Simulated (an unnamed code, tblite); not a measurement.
# Trans-MnH(PMe3)(CO)4 (C7H10MnO4P): spin-state energies by level, part 3 of 4

Is the singlet the ground state of trans-MnH(PMe3)(CO)4 (C7H10MnO4P)? Other spin states are computed and compared level by level.

unnamed code, Gaussian basis; as each input shows.

### 13 Relaxing the quintet

The input, in.yaml:

```yaml
crystal:
  periodic: [false, false, false]
  atoms:
    - {symbol: Mn, position_ang: [0.006245, -0.008612, 1.606703]}
    - {symbol: H, position_ang: [-0.053608, -0.017686, 3.169240]}
    - {symbol: P, position_ang: [0.029255, 0.002977, -0.659975]}
    - {symbol: C, position_ang: [-0.846018, -1.418381, -1.446084]}
    - {symbol: C, position_ang: [-0.802971, 1.458266, -1.430821]}
    - {symbol: C, position_ang: [1.658277, -0.017062, -1.524245]}
    - {symbol: H, position_ang: [-0.832596, -1.347711, -2.552634]}
    - {symbol: H, position_ang: [-1.895375, -1.438267, -1.092166]}
    - {symbol: H, position_ang: [-0.358253, -2.361442, -1.130576]}
    - {symbol: H, position_ang: [-1.851266, 1.505631, -1.076348]}
    - {symbol: H, position_ang: [-0.287275, 2.382873, -1.105300]}
    - {symbol: H, position_ang: [-0.791684, 1.399157, -2.538088]}
    - {symbol: H, position_ang: [2.249800, 0.868337, -1.220290]}
    - {symbol: H, position_ang: [2.222881, -0.922714, -1.228834]}
    - {symbol: H, position_ang: [1.524623, -0.009844, -2.624589]}
    - {symbol: C, position_ang: [1.826862, -0.023436, 1.617229]}
    - {symbol: O, position_ang: [2.989768, -0.032478, 1.597666]}
    - {symbol: C, position_ang: [-1.806896, 0.008542, 1.476721]}
    - {symbol: O, position_ang: [-2.965141, 0.020106, 1.354157]}
    - {symbol: C, position_ang: [0.013807, 1.751423, 2.033867]}
    - {symbol: O, position_ang: [0.017109, 2.856480, 2.397777]}
    - {symbol: C, position_ang: [-0.016114, -1.773478, 2.012942]}
    - {symbol: O, position_ang: [-0.031430, -2.882699, 2.363648]}
basis:
  gaussian: {orbitals: def2-SVP}
magnetization: {spin_polarized: true, initial_magnetization: 4}
hamiltonian: {xc: pbe, dispersion: d4}
scf: {lower_state_search: "off"}
output: {orbitals: {seedname: orbitals}}
relax: {f_tol: 0.03, max_steps: 70}
```

Run with:

```sh
> dft run in.yaml --threads 6 --pin off --events-out ev --progress --plain --max-ram 7833MiB
```

Output:

```text
Functional definition: PBE
  name "PBE"
  cite "Perdew, Burke & Ernzerhof, Phys. Rev. Lett. 77, 3865 (1996) doi:10.1103/PhysRevLett.77.3865"
  parent pbe
  parameter kappa = 0.804
  parameter beta = 0.06672455060314922
  exchange = pbe_x(kappa = kappa, mu = beta*pi^2/3)
  correlation = pbe_c(beta = beta)
these checks for a lower state are left out or cut short: stability, starts, cluster_reference, orbital_swaps, neighbouring_geometries, increment
2892 factors; their error is unknown
mean field evaluation 1: about -56128.0666 eV, gradient 1.0e2 eV
mean field evaluation 2: about -55882.4126 eV, gradient 2.1e2 eV
mean field evaluation 4: about -56031.6803 eV, gradient 2.0e2 eV
mean field evaluation 8: about -56168.5818 eV, gradient 1.1e0 eV
mean field evaluation 16: about -56168.6150 eV, gradient 1.2e0 eV
mean field -56168.64144529 eV, -2064.1595006419 hartree, gradient 2.1e-6 eV, S^2 6.024886; 0 other end points of the search recorded, 0 dependent functions left out
the calculation of the forces begins
reference -56168.64151477 eV, -2064.1595031952 hartree; 64, 60 occupied and 189, 193 virtual orbitals, 2892 factors
relax step   1: F+E_penalty+E_count = -56169.53179209 eV  Δ(F+E_penalty+E_count) = +0.000e0 eV  max|allowed force component| = 3.319e0 eV/Å  Δτ_max = 0.0000 Å  (163 SCF iters, accepted)
these checks for a lower state are left out or cut short: stability, starts, cluster_reference, orbital_swaps, neighbouring_geometries, increment
2892 factors; their error is unknown
mean field evaluation 32: about -56170.0036 eV, gradient 2.2e-1 eV
mean field -56169.94520948 eV, -2064.2074130921 hartree, gradient 2.6e-6 eV, S^2 6.048799; 0 other end points of the search recorded, 0 dependent functions left out
the calculation of the forces begins
reference -56169.94527554 eV, -2064.2074155196 hartree; 64, 60 occupied and 189, 193 virtual orbitals, 2892 factors
relax step   2: F+E_penalty+E_count = -56170.78427015 eV  Δ(F+E_penalty+E_count) = -1.252e0 eV  max|allowed force component| = 3.376e0 eV/Å  Δτ_max = 0.1920 Å  (76 SCF iters, accepted)
these checks for a lower state are left out or cut short: stability, starts, cluster_reference, orbital_swaps, neighbouring_geometries, increment
2892 factors; their error is unknown
mean field -56171.12592462 eV, -2064.2508035731 hartree, gradient 2.2e-6 eV, S^2 6.089972; 0 other end points of the search recorded, 0 dependent functions left out
the calculation of the forces begins
reference -56171.12598748 eV, -2064.2508058833 hartree; 64, 60 occupied and 189, 193 virtual orbitals, 2892 factors
relax step   3: F+E_penalty+E_count = -56171.90406958 eV  Δ(F+E_penalty+E_count) = -1.120e0 eV  max|allowed force component| = 2.838e0 eV/Å  Δτ_max = 0.1946 Å  (45 SCF iters, accepted)
these checks for a lower state are left out or cut short: stability, starts, cluster_reference, orbital_swaps, neighbouring_geometries, increment
2892 factors; their error is unknown
mean field -56171.29683256 eV, -2064.2570843241 hartree, gradient 2.7e-6 eV, S^2 6.102507; 0 other end points of the search recorded, 0 dependent functions left out
the calculation of the forces begins
reference -56171.29689636 eV, -2064.2570866686 hartree; 64, 60 occupied and 189, 193 virtual orbitals, 2892 factors
relax step   4: F+E_penalty+E_count = -56172.06971249 eV  Δ(F+E_penalty+E_count) = -1.656e-1 eV  max|allowed force component| = 2.591e0 eV/Å  Δτ_max = 0.0871 Å  (39 SCF iters, accepted)
these checks for a lower state are left out or cut short: stability, starts, cluster_reference, orbital_swaps, neighbouring_geometries, increment
2892 factors; their error is unknown
mean field evaluation 64: about -56170.9195 eV, gradient 1.1e1 eV
mean field -56171.45975408 eV, -2064.2630715794 hartree, gradient 1.6e-6 eV, S^2 6.106118; 0 other end points of the search recorded, 0 dependent functions left out
the calculation of the forces begins
reference -56171.45981993 eV, -2064.2630739993 hartree; 64, 60 occupied and 189, 193 virtual orbitals, 2892 factors
relax step   5: F+E_penalty+E_count = -56172.22825920 eV  Δ(F+E_penalty+E_count) = -1.585e-1 eV  max|allowed force component| = 2.286e0 eV/Å  Δτ_max = 0.1967 Å  (32 SCF iters, accepted)
these checks for a lower state are left out or cut short: stability, starts, cluster_reference, orbital_swaps, neighbouring_geometries, increment
2892 factors; their error is unknown
mean field -56171.55362993 eV, -2064.2665214532 hartree, gradient 2.8e-6 eV, S^2 6.098914; 0 other end points of the search recorded, 0 dependent functions left out
the calculation of the forces begins
reference -56171.55369693 eV, -2064.2665239155 hartree; 64, 60 occupied and 189, 193 virtual orbitals, 2892 factors
relax step   6: F+E_penalty+E_count = -56172.32166165 eV  Δ(F+E_penalty+E_count) = -9.340e-2 eV  max|allowed force component| = 1.777e0 eV/Å  Δτ_max = 0.1999 Å  (31 SCF iters, accepted)
these checks for a lower state are left out or cut short: stability, starts, cluster_reference, orbital_swaps, neighbouring_geometries, increment
2892 factors; their error is unknown
mean field -56171.61666374 eV, -2064.2688379031 hartree, gradient 2.0e-6 eV, S^2 6.087592; 0 other end points of the search recorded, 0 dependent functions left out
the calculation of the forces begins
reference -56171.61673324 eV, -2064.2688404573 hartree; 64, 60 occupied and 189, 193 virtual orbitals, 2892 factors
relax step   7: F+E_penalty+E_count = -56172.39651270 eV  Δ(F+E_penalty+E_count) = -7.485e-2 eV  max|allowed force component| = 1.129e0 eV/Å  Δτ_max = 0.1945 Å  (32 SCF iters, accepted)
these checks for a lower state are left out or cut short: stability, starts, cluster_reference, orbital_swaps, neighbouring_geometries, increment
2892 factors; their error is unknown
mean field evaluation 96: about -56171.6597 eV, gradient 2.5e-6 eV
mean field -56171.65966330 eV, -2064.2704181077 hartree, gradient 2.5e-6 eV, S^2 6.085116; 0 other end points of the search recorded, 0 dependent functions left out
the calculation of the forces begins
reference -56171.65973492 eV, -2064.2704207400 hartree; 64, 60 occupied and 189, 193 virtual orbitals, 2892 factors
relax step   8: F+E_penalty+E_count = -56172.43988321 eV  Δ(F+E_penalty+E_count) = -4.337e-2 eV  max|allowed force component| = 7.088e-1 eV/Å  Δτ_max = 0.1303 Å  (32 SCF iters, accepted)
these checks for a lower state are left out or cut short: stability, starts, cluster_reference, orbital_swaps, neighbouring_geometries, increment
2892 factors; their error is unknown
mean field -56171.67190517 eV, -2064.2708679882 hartree, gradient 2.7e-6 eV, S^2 6.082935; 0 other end points of the search recorded, 0 dependent functions left out
the calculation of the forces begins
reference -56171.67197891 eV, -2064.2708706983 hartree; 64, 60 occupied and 189, 193 virtual orbitals, 2892 factors
relax step   9: F+E_penalty+E_count = -56172.45969389 eV  Δ(F+E_penalty+E_count) = -1.981e-2 eV  max|allowed force component| = 3.381e-1 eV/Å  Δτ_max = 0.1151 Å  (30 SCF iters, accepted)
these checks for a lower state are left out or cut short: stability, starts, cluster_reference, orbital_swaps, neighbouring_geometries, increment
2892 factors; their error is unknown
mean field -56171.67854336 eV, -2064.2711119373 hartree, gradient 2.4e-6 eV, S^2 6.082716; 0 other end points of the search recorded, 0 dependent functions left out
the calculation of the forces begins
reference -56171.67861853 eV, -2064.2711146996 hartree; 64, 60 occupied and 189, 193 virtual orbitals, 2892 factors
relax step  10: F+E_penalty+E_count = -56172.46766229 eV  Δ(F+E_penalty+E_count) = -7.968e-3 eV  max|allowed force component| = 2.567e-1 eV/Å  Δτ_max = 0.1360 Å  (31 SCF iters, accepted)
these checks for a lower state are left out or cut short: stability, starts, cluster_reference, orbital_swaps, neighbouring_geometries, increment
2892 factors; their error is unknown
mean field -56171.67964034 eV, -2064.2711522505 hartree, gradient 2.2e-6 eV, S^2 6.082148; 0 other end points of the search recorded, 0 dependent functions left out
the calculation of the forces begins
reference -56171.67971622 eV, -2064.2711550390 hartree; 64, 60 occupied and 189, 193 virtual orbitals, 2892 factors
relax step  11: F+E_penalty+E_count = -56172.47023250 eV  Δ(F+E_penalty+E_count) = -2.570e-3 eV  max|allowed force component| = 2.123e-1 eV/Å  Δτ_max = 0.0611 Å  (29 SCF iters, accepted)
these checks for a lower state are left out or cut short: stability, starts, cluster_reference, orbital_swaps, neighbouring_geometries, increment
2892 factors; their error is unknown
mean field evaluation 128: about -56171.6813 eV, gradient 1.7e-4 eV
mean field -56171.68133158 eV, -2064.2712144026 hartree, gradient 3.0e-6 eV, S^2 6.081828; 0 other end points of the search recorded, 0 dependent functions left out
the calculation of the forces begins
reference -56171.68140755 eV, -2064.2712171943 hartree; 64, 60 occupied and 189, 193 virtual orbitals, 2892 factors
relax step  12: F+E_penalty+E_count = -56172.47206728 eV  Δ(F+E_penalty+E_count) = -1.835e-3 eV  max|allowed force component| = 6.383e-2 eV/Å  Δτ_max = 0.0324 Å  (25 SCF iters, accepted)
these checks for a lower state are left out or cut short: stability, starts, cluster_reference, orbital_swaps, neighbouring_geometries, increment
2892 factors; their error is unknown
mean field -56171.68357535 eV, -2064.2712968594 hartree, gradient 2.4e-6 eV, S^2 6.080989; 0 other end points of the search recorded, 0 dependent functions left out
the calculation of the forces begins
reference -56171.68365096 eV, -2064.2712996380 hartree; 64, 60 occupied and 189, 193 virtual orbitals, 2892 factors
relax step  13: F+E_penalty+E_count = -56172.47314205 eV  Δ(F+E_penalty+E_count) = -1.075e-3 eV  max|allowed force component| = 6.309e-2 eV/Å  Δτ_max = 0.0448 Å  (26 SCF iters, accepted)
these checks for a lower state are left out or cut short: stability, starts, cluster_reference, orbital_swaps, neighbouring_geometries, increment
2892 factors; their error is unknown
mean field -56171.68242933 eV, -2064.2712547440 hartree, gradient 2.0e-6 eV, S^2 6.080427; 0 other end points of the search recorded, 0 dependent functions left out
the calculation of the forces begins
reference -56171.68250512 eV, -2064.2712575293 hartree; 64, 60 occupied and 189, 193 virtual orbitals, 2892 factors
relax step  14: F+E_penalty+E_count = -56172.47416967 eV  Δ(F+E_penalty+E_count) = -1.028e-3 eV  max|allowed force component| = 9.220e-2 eV/Å  Δτ_max = 0.0566 Å  (26 SCF iters, accepted)
these checks for a lower state are left out or cut short: stability, starts, cluster_reference, orbital_swaps, neighbouring_geometries, increment
2892 factors; their error is unknown
mean field -56171.68153489 eV, -2064.2712218739 hartree, gradient 2.4e-6 eV, S^2 6.080141; 0 other end points of the search recorded, 0 dependent functions left out
the calculation of the forces begins
reference -56171.68161091 eV, -2064.2712246676 hartree; 64, 60 occupied and 189, 193 virtual orbitals, 2892 factors
relax step  15: F+E_penalty+E_count = -56172.47484209 eV  Δ(F+E_penalty+E_count) = -6.724e-4 eV  max|allowed force component| = 1.376e-1 eV/Å  Δτ_max = 0.0459 Å  (25 SCF iters, accepted)
these checks for a lower state are left out or cut short: stability, starts, cluster_reference, orbital_swaps, neighbouring_geometries, increment
2892 factors; their error is unknown
mean field -56171.68114187 eV, -2064.2712074308 hartree, gradient 2.7e-6 eV, S^2 6.079931; 0 other end points of the search recorded, 0 dependent functions left out
the calculation of the forces begins
reference -56171.68121812 eV, -2064.2712102329 hartree; 64, 60 occupied and 189, 193 virtual orbitals, 2892 factors
relax step  16: F+E_penalty+E_count = -56172.47553535 eV  Δ(F+E_penalty+E_count) = -6.933e-4 eV  max|allowed force component| = 1.381e-1 eV/Å  Δτ_max = 0.0399 Å  (25 SCF iters, accepted)
these checks for a lower state are left out or cut short: stability, starts, cluster_reference, orbital_swaps, neighbouring_geometries, increment
2892 factors; their error is unknown
mean field evaluation 160: about -56171.7431 eV, gradient 2.2e0 eV
mean field -56171.68095887 eV, -2064.2712007058 hartree, gradient 2.2e-6 eV, S^2 6.079519; 0 other end points of the search recorded, 0 dependent functions left out
the calculation of the forces begins
reference -56171.68103535 eV, -2064.2712035162 hartree; 64, 60 occupied and 189, 193 virtual orbitals, 2892 factors
relax step  17: F+E_penalty+E_count = -56172.47623370 eV  Δ(F+E_penalty+E_count) = -6.983e-4 eV  max|allowed force component| = 8.062e-2 eV/Å  Δτ_max = 0.0379 Å  (26 SCF iters, accepted)
these checks for a lower state are left out or cut short: stability, starts, cluster_reference, orbital_swaps, neighbouring_geometries, increment
2892 factors; their error is unknown
mean field -56171.68121553 eV, -2064.2712101379 hartree, gradient 1.8e-6 eV, S^2 6.079158; 0 other end points of the search recorded, 0 dependent functions left out
the calculation of the forces begins
reference -56171.68129204 eV, -2064.2712129495 hartree; 64, 60 occupied and 189, 193 virtual orbitals, 2892 factors
relax step  18: F+E_penalty+E_count = -56172.47666695 eV  Δ(F+E_penalty+E_count) = -4.333e-4 eV  max|allowed force component| = 6.320e-2 eV/Å  Δτ_max = 0.0231 Å  (26 SCF iters, accepted)
these checks for a lower state are left out or cut short: stability, starts, cluster_reference, orbital_swaps, neighbouring_geometries, increment
2892 factors; their error is unknown
mean field -56171.68157557 eV, -2064.2712233689 hartree, gradient 2.0e-6 eV, S^2 6.079116; 0 other end points of the search recorded, 0 dependent functions left out
the calculation of the forces begins
reference -56171.68165198 eV, -2064.2712261768 hartree; 64, 60 occupied and 189, 193 virtual orbitals, 2892 factors
relax step  19: F+E_penalty+E_count = -56172.47690057 eV  Δ(F+E_penalty+E_count) = -2.336e-4 eV  max|allowed force component| = 3.233e-2 eV/Å  Δτ_max = 0.0101 Å  (26 SCF iters, accepted)
these checks for a lower state are left out or cut short: stability, starts, cluster_reference, orbital_swaps, neighbouring_geometries, increment
2892 factors; their error is unknown
mean field -56171.68185611 eV, -2064.2712336786 hartree, gradient 1.7e-6 eV, S^2 6.079119; 0 other end points of the search recorded, 0 dependent functions left out
the calculation of the forces begins
reference -56171.68193247 eV, -2064.2712364849 hartree; 64, 60 occupied and 189, 193 virtual orbitals, 2892 factors
relax step  20: F+E_penalty+E_count = -56172.47701101 eV  Δ(F+E_penalty+E_count) = -1.104e-4 eV  max|allowed force component| = 2.055e-2 eV/Å  Δτ_max = 0.0072 Å  (27 SCF iters, accepted)
Total energy: -56172.47708738 eV, -2064.3004578886 hartree
Atom 0 at    -0.057154    -0.012237     1.755314 Å, force    -0.002061    -0.003334    -0.009061 eV/Å
Atom 1 at     0.299172    -0.015770     3.323355 Å, force     0.001853    -0.002098     0.009547 eV/Å
Atom 2 at     0.077799     0.005750    -0.863852 Å, force    -0.002175     0.000300     0.009227 eV/Å
Atom 3 at    -0.809162    -1.429698    -1.604248 Å, force     0.002591     0.000788    -0.001517 eV/Å
Atom 4 at    -0.791561     1.459832    -1.588845 Å, force     0.003352    -0.000429    -0.004249 eV/Å
Atom 5 at     1.708363     0.000501    -1.726113 Å, force    -0.003029     0.000283    -0.004474 eV/Å
Atom 6 at    -0.852826    -1.372849    -2.710931 Å, force    -0.000630    -0.000601    -0.000809 eV/Å
Atom 7 at    -1.838641    -1.455735    -1.194361 Å, force    -0.000316     0.000849    -0.000293 eV/Å
Atom 8 at    -0.298992    -2.365638    -1.301536 Å, force     0.000190    -0.000918    -0.000476 eV/Å
Atom 9 at    -1.819961     1.496013    -1.177012 Å, force     0.000257    -0.001944     0.001179 eV/Å
Atom 10 at    -0.268294     2.386345    -1.279482 Å, force     0.000479     0.000080     0.000864 eV/Å
Atom 11 at    -0.838079     1.413427    -2.695909 Å, force    -0.000631     0.001196    -0.000877 eV/Å
Atom 12 at     2.287296     0.891271    -1.410793 Å, force    -0.001278     0.001267     0.001201 eV/Å
Atom 13 at     2.277181    -0.899564    -1.418868 Å, force    -0.001528    -0.001326     0.000754 eV/Å
Atom 14 at     1.602101     0.006149    -2.830246 Å, force     0.001945     0.000011    -0.000130 eV/Å
Atom 15 at     1.914853    -0.043700     1.900230 Å, force    -0.020554     0.001710    -0.011886 eV/Å
Atom 16 at     2.990265    -0.058076     2.334687 Å, force     0.017583    -0.001330     0.009672 eV/Å
Atom 17 at    -2.109550     0.020064     1.621991 Å, force     0.008287    -0.006153    -0.004840 eV/Å
Atom 18 at    -3.069124     0.030952     2.285192 Å, force    -0.009380     0.001821     0.005690 eV/Å
Atom 19 at    -0.064223     2.013538     1.851141 Å, force     0.004763    -0.003264    -0.008895 eV/Å
Atom 20 at    -0.057727     2.998152     2.467028 Å, force    -0.000897     0.010431     0.007863 eV/Å
Atom 21 at    -0.127786    -2.042972     1.822073 Å, force     0.001171    -0.004662     0.007450 eV/Å
Atom 22 at    -0.153949    -3.025774     2.441185 Å, force     0.000007     0.007322    -0.005943 eV/Å
Dipole moment:     0.094200     0.009743    -1.189395 e Å
Checks for a lower state left out: stability, starts, cluster_reference, orbital_swaps, neighbouring_geometries, increment
```

It took 2.1 min on 6 threads of Intel Xeon at 2.70GHz, shared host.

The steps of the relaxation:

```csv
step,energy from step 1 (eV),largest force component (eV/Å)
1,0.0000,3.3189
2,-1.2525,3.3757
3,-2.3723,2.8380
4,-2.5379,2.5914
5,-2.6965,2.2862
6,-2.7899,1.7769
7,-2.8647,1.1293
8,-2.9081,0.7088
9,-2.9279,0.3381
10,-2.9359,0.2567
11,-2.9384,0.2123
12,-2.9403,0.0638
13,-2.9414,0.0631
14,-2.9424,0.0922
15,-2.9431,0.1376
16,-2.9437,0.1381
17,-2.9444,0.0806
18,-2.9449,0.0632
19,-2.9451,0.0323
20,-2.9452,0.0206
```

Distances of close pairs at the start and the end, largest changes first:

```
   bond  before (Å)  after (Å)  change (Å)
 Mn1–P3       2.267      2.623      +0.356
Mn1–C18       1.818      2.057      +0.239
Mn1–C22       1.811      2.033      +0.222
Mn1–C20       1.811      2.028      +0.217
Mn1–C16       1.821      1.978      +0.157
 Mn1–H2       1.564      1.608      +0.044
C16–O17       1.163      1.160      -0.003
  P3–C4       1.845      1.843      -0.002
```

### 14 Quintet, first pass, PBE-D4/def2-SVP

The input, in.yaml:

```yaml
crystal:
  periodic: [false, false, false]
  atoms:
    - {symbol: Mn, position_ang: [-0.057154, -0.012237, 1.755314]}
    - {symbol: H, position_ang: [0.299172, -0.015770, 3.323355]}
    - {symbol: P, position_ang: [0.077799, 0.005750, -0.863852]}
    - {symbol: C, position_ang: [-0.809162, -1.429698, -1.604248]}
    - {symbol: C, position_ang: [-0.791561, 1.459832, -1.588845]}
    - {symbol: C, position_ang: [1.708363, 0.000501, -1.726113]}
    - {symbol: H, position_ang: [-0.852826, -1.372849, -2.710931]}
    - {symbol: H, position_ang: [-1.838641, -1.455735, -1.194361]}
    - {symbol: H, position_ang: [-0.298992, -2.365638, -1.301536]}
    - {symbol: H, position_ang: [-1.819961, 1.496013, -1.177012]}
    - {symbol: H, position_ang: [-0.268294, 2.386345, -1.279482]}
    - {symbol: H, position_ang: [-0.838079, 1.413427, -2.695909]}
    - {symbol: H, position_ang: [2.287296, 0.891271, -1.410793]}
    - {symbol: H, position_ang: [2.277181, -0.899564, -1.418868]}
    - {symbol: H, position_ang: [1.602101, 0.006149, -2.830246]}
    - {symbol: C, position_ang: [1.914853, -0.043700, 1.900230]}
    - {symbol: O, position_ang: [2.990265, -0.058076, 2.334687]}
    - {symbol: C, position_ang: [-2.109550, 0.020064, 1.621991]}
    - {symbol: O, position_ang: [-3.069124, 0.030952, 2.285192]}
    - {symbol: C, position_ang: [-0.064223, 2.013538, 1.851141]}
    - {symbol: O, position_ang: [-0.057727, 2.998152, 2.467028]}
    - {symbol: C, position_ang: [-0.127786, -2.042972, 1.822073]}
    - {symbol: O, position_ang: [-0.153949, -3.025774, 2.441185]}
basis:
  gaussian: {orbitals: def2-SVP, initial_orbitals: start.molden}
magnetization: {spin_polarized: true, initial_magnetization: 4}
hamiltonian: {xc: pbe, dispersion: d4}
output: {orbitals: {seedname: orbitals}}
```

The command is unchanged.

Output (excerpt; [...] marks lines left out):

```text
Functional definition: PBE
  name "PBE"
  cite "Perdew, Burke & Ernzerhof, Phys. Rev. Lett. 77, 3865 (1996) doi:10.1103/PhysRevLett.77.3865"
  parent pbe
[...]
2892 factors; their error is unknown
[...]
mean field -56171.68182046 eV, -2064.2712323685 hartree, gradient 2.0e-5 eV, S^2 6.079120; 7 other end points of the search recorded, 0 dependent functions left out
reference -56171.68189698 eV, -2064.2712351805 hartree; 64, 60 occupied and 189, 193 virtual orbitals, 2892 factors
Total energy: -56172.47705191 eV, -2064.3004565852 hartree
```

It took 18 s on 6 threads of Intel Xeon at 2.70GHz, shared host.

From the report: HOMO -3.55 eV, LUMO -3.87 eV (over both spins; with the spin held, an empty level of the minority spin lies below the top filled one); ⟨S²⟩ 6.079 (pure: 6.00).

### 15 Quintet, GFN1-xTB

Tight binding, by tblite at 300 K electronic temperature and without a spin-polarisation term:

```python
tblite.interface.Calculator('GFN1-xTB', numbers, positions, charge=0, uhf=4).singlepoint()
```

Energy -1188.5929 eV.

(Part 3 of 4 ends here.)
